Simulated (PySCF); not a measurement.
# GaPH3Cl3 (SMILES [PH3+][Ga-]([Cl])([Cl])[Cl]): PBE/cc-pVDZ

Aim: the energy change on altering one bond length of GaPH3Cl3 at PBE/cc-pVDZ, from 2 runs. 

The calculation is run with PySCF 2.14.0.

2 further runs of the same task are left out: 2 set aside as unsound or not needed.

### 1 The molecule

The species is GaPH3Cl3 (8 atoms), meant as a singlet with charge 0. SMILES: `[PH3+][Ga-]([Cl])([Cl])[Cl]`. The coordinates come from a PBE0-D4/def2-TZVP relaxation.

Bond lengths: P1–Ga2 2.487 Å, Ga2–Cl3 2.153 Å, Ga2–Cl4 2.153 Å, Ga2–Cl5 2.153 Å, P1–H6 1.407 Å, P1–H7 1.407 Å, P1–H8 1.407 Å. Some angles: P1–Ga2–Cl3 100.2°, P1–Ga2–Cl4 100.2°, P1–Ga2–Cl5 100.2°, Cl3–Ga2–Cl4 117.0°, Cl3–Ga2–Cl5 116.9°, Cl4–Ga2–Cl5 116.9°, Ga2–P1–H6 117.3°, Ga2–P1–H7 117.1°, Ga2–P1–H8 117.1°, H6–P1–H7 100.8°.

### 2 A single-point energy at PBE/cc-pVDZ

The input, calc.py:

```python
from pyscf import gto, dft

mol = gto.M(
    atom='''
P       -1.022900      -0.126700       0.469800
Ga       1.222800       0.133700      -0.565700
Cl       2.062900      -1.803600      -0.144000
Cl       0.659500       0.530100      -2.605600
Cl       1.978300       1.794200       0.577800
H       -1.882300       0.986400       0.432900
H       -1.065100      -0.446800       1.839000
H       -1.861100      -1.124400      -0.060100
''',
    charge=0,
    basis='cc-pvdz',
    max_memory=1860,
    verbose=3,
)

myscf = dft.RKS(mol)
myscf.xc = 'pbe'
myscf.conv_tol = 1e-10
myscf.grids.level = 5
myscf.kernel()
if not myscf.converged:
    myscf = myscf.newton().run(myscf.mo_coeff, myscf.mo_occ)

e_final = myscf.e_tot
print('E(%s) = %.9f' % ('PBE', e_final))
```

The run is started by

```sh
OMP_NUM_THREADS=1 python calc.py
```

What it wrote:

```text
converged SCF energy = -3647.73077849852
E(PBE) = -3647.730778499
```

Wall time 32 s (1 thread of Intel Xeon Platinum 8375C at 2.90GHz (Ice Lake), shared host); peak memory 0.66 GiB.

### 3 The distorted shape

The input, job.py:

```python
from pyscf import gto, dft

molecule = gto.M(
    atom='''
P     -1.445750    -0.870519     0.908714
Ga     2.798008    -0.378435    -1.048097
Cl     4.385567    -4.039401    -0.251199
Cl     1.733525     0.370653    -4.902949
Cl     4.225696     2.759456     1.112805
H     -3.557031     1.864026     0.818062
H     -1.525497    -1.475421     3.496128
H     -3.029719    -2.755899    -0.092651
''',
    unit='bohr',
    charge=0,
    basis='cc-pvdz',
    spin=0,
    verbose=4,
    max_memory=1860,
)

mf = dft.RKS(molecule)
mf.xc = 'pbe'
mf.grids.level = 5
mf.conv_tol = 1e-10
mf.kernel()
if not mf.converged:
    mf = mf.newton().run(mf.mo_coeff, mf.mo_occ)

e_tot = mf.e_tot
print(f'total energy: {e_tot:.8f} hartree')
```

The run is started by

```sh
OMP_NUM_THREADS=1 python job.py
```

What it wrote:

```text
PySCF version 2.14.0

[INPUT] num. atoms = 8
[INPUT] num. electrons = 100
[INPUT] charge = 0
[INPUT] spin (= nelec alpha-beta = 2S) = 0
[INPUT] symmetry False subgroup None
[INPUT] Mole.unit = bohr
[INPUT] Symbol           X                Y                Z      unit          X                Y                Z       unit  Magmom
[INPUT]  1 P     -0.765057952688  -0.460658816473   0.480870740044 AA   -1.445750000000  -0.870519000000   0.908714000000 Bohr   0.0
[INPUT]  2 Ga     1.480642069572  -0.200259177815  -0.554629047234 AA    2.798008000000  -0.378435000000  -1.048097000000 Bohr   0.0
[INPUT]  3 Cl     2.320742113363  -2.137558954967  -0.132928786206 AA    4.385567000000  -4.039401000000  -0.251199000000 Bohr   0.0
[INPUT]  4 Cl     0.917341924560   0.196141120759  -2.594528877103 AA    1.733525000000   0.370653000000  -4.902949000000 Bohr   0.0
[INPUT]  5 Cl     2.236142023476   1.460241229736   0.588871046198 AA    4.225696000000   2.759456000000   1.112805000000 Bohr   0.0
[INPUT]  6 H     -1.882299743736   0.986400079762   0.432899767520 AA   -3.557031000000   1.864026000000   0.818062000000 Bohr   0.0
[INPUT]  7 H     -0.807258247727  -0.780759169713   1.850071264059 AA   -1.525497000000  -1.475421000000   3.496128000000 Bohr   0.0
[INPUT]  8 H     -1.603258250291  -1.458358946397  -0.049028797769 AA   -3.029719000000  -2.755899000000  -0.092651000000 Bohr   0.0

nuclear repulsion = 775.307141573753
number of shells = 35
number of NR pGTOs = 262
number of NR cGTOs = 114
basis = cc-pvdz
ecp = {}

******** <class 'pyscf.dft.rks.RKS'> ********
method = RKS
initial guess = minao
damping factor = 0
level_shift factor = 0
DIIS = <class 'pyscf.scf.diis.CDIIS'>
diis_start_cycle = 1
diis_space = 8
diis_damp = 0
SCF conv_tol = 1e-10
SCF conv_tol_grad = None
SCF max_cycles = 50
direct_scf = True
direct_scf_tol = 1e-13
XC library pyscf.dft.libxc version 7.0.0
    S. Lehtola, C. Steigemann, M. J.T. Oliveira, and M. A.L. Marques.,  SoftwareX 7, 1–5 (2018)
XC functionals = pbe
    J. P. Perdew, K. Burke, and M. Ernzerhof.,  Phys. Rev. Lett. 77, 3865 (1996)
    J. P. Perdew, K. Burke, and M. Ernzerhof.,  Phys. Rev. Lett. 78, 1396 (1997)
    J. P. Perdew, K. Burke, and M. Ernzerhof.,  Phys. Rev. Lett. 77, 3865 (1996)
    J. P. Perdew, K. Burke, and M. Ernzerhof.,  Phys. Rev. Lett. 78, 1396 (1997)
radial grids:
    Treutler-Ahlrichs [JCP 102, 346 (1995); DOI:10.1063/1.469408] (M4) radial grids

becke partition: Becke, JCP 88, 2547 (1988); DOI:10.1063/1.454033
pruning grids: <function nwchem_prune>
grids dens level: 5
symmetrized grids: False
atomic radii adjust function: <function treutler_atomic_radii_adjust>
small_rho_cutoff = 0
Set gradient conv threshold to 1e-05
Initial guess from minao.
tot grids = 288632
init E= -3647.40373201474
  HOMO = -0.298826030948236  LUMO = -0.0989973687582517  gap/eV = 5.43761
cycle= 1 E= -3647.60272581785  delta_E= -0.199  |g|= 0.557  |ddm|= 2.29
  HOMO = -0.201334283842721  LUMO = -0.159732338952182  gap/eV = 1.13205
cycle= 2 E= -3647.3893375225  delta_E= 0.213  |g|= 0.987  |ddm|= 1.77
  HOMO = -0.253560102853857  LUMO = -0.115177969167006  gap/eV = 3.76557
cycle= 3 E= -3647.69209927556  delta_E= -0.303  |g|= 0.121  |ddm|= 1.22
  HOMO = -0.263476831182647  LUMO = -0.124860793149275  gap/eV = 3.77193
cycle= 4 E= -3647.69645718833  delta_E= -0.00436  |g|= 0.0423  |ddm|= 0.172
  HOMO = -0.260440007601557  LUMO = -0.125785842370819  gap/eV = 3.66413
cycle= 5 E= -3647.69701920654  delta_E= -0.000562  |g|= 0.0134  |ddm|= 0.0596
  HOMO = -0.260952590609903  LUMO = -0.125080615473657  gap/eV = 3.69726
cycle= 6 E= -3647.69708938153  delta_E= -7.02e-05  |g|= 0.0032  |ddm|= 0.0183
  HOMO = -0.261171762707518  LUMO = -0.124965359098777  gap/eV = 3.70637
cycle= 7 E= -3647.69709352949  delta_E= -4.15e-06  |g|= 0.00082  |ddm|= 0.00457
  HOMO = -0.261154461079554  LUMO = -0.124930670513595  gap/eV = 3.70684
cycle= 8 E= -3647.69709375386  delta_E= -2.24e-07  |g|= 0.00032  |ddm|= 0.00133
  HOMO = -0.261139847050525  LUMO = -0.124921714883482  gap/eV = 3.70668
cycle= 9 E= -3647.69709378998  delta_E= -3.61e-08  |g|= 3.67e-05  |ddm|= 0.000422
  HOMO = -0.261144188652686  LUMO = -0.1249177833416  gap/eV = 3.70691
cycle= 10 E= -3647.6970937904  delta_E= -4.23e-10  |g|= 1.71e-05  |ddm|= 6.98e-05
  HOMO = -0.261143733703169  LUMO = -0.124920230000543  gap/eV = 3.70683
cycle= 11 E= -3647.69709379052  delta_E= -1.16e-10  |g|= 2.31e-06  |ddm|= 2.3e-05
  HOMO = -0.26114371566428  LUMO = -0.124920145517609  gap/eV = 3.70683
cycle= 12 E= -3647.69709379054  delta_E= -2.09e-11  |g|= 4.57e-07  |ddm|= 2.86e-06
  HOMO = -0.261143677579741  LUMO = -0.124920085620619  gap/eV = 3.70683
Extra cycle  E= -3647.69709379051  delta_E= 2.91e-11  |g|= 4.88e-07  |ddm|= 9.99e-07
converged SCF energy = -3647.69709379051
total energy: -3647.69709379 hartree
```

Wall time 34 s (1 thread of Intel Xeon Platinum 8375C at 2.90GHz (Ice Lake), shared host); peak memory 0.66 GiB.

### 4 Outcome

Level: PBE/cc-pVDZ.

| quantity | value |
| --- | --- |
| first shape: total energy | -3647.73078 Eh |
| first shape: dipole moment | 6.03 D |
| first shape: HOMO energy | -7.08 eV |
| first shape: LUMO energy | -1.68 eV |
| first shape: HOMO–LUMO gap | 5.39 eV |
| distorted shape: total energy | -3647.69709 Eh |
| distorted shape: dipole moment | 5.82 D |
| distorted shape: HOMO energy | -7.11 eV |
| distorted shape: LUMO energy | -3.40 eV |
| distorted shape: HOMO–LUMO gap | 3.71 eV |
| energy change with the P1–H6 bond stretched from 1.407 to 1.829 Å | 0.917 eV |

**Reading.** With the P1–H6 bond stretched from 1.407 to 1.829 Å the energy rises by 0.92 eV (88.4 kJ/mol). The first shape isn't relaxed at this level, so the change isn't measured from a minimum. Mulliken charges (first shape) run from -0.23 on Cl3 to +0.37 on Ga2; they depend strongly on the basis. Mulliken charges (distorted shape) run from -0.23 on Cl5 to +0.37 on Ga2.
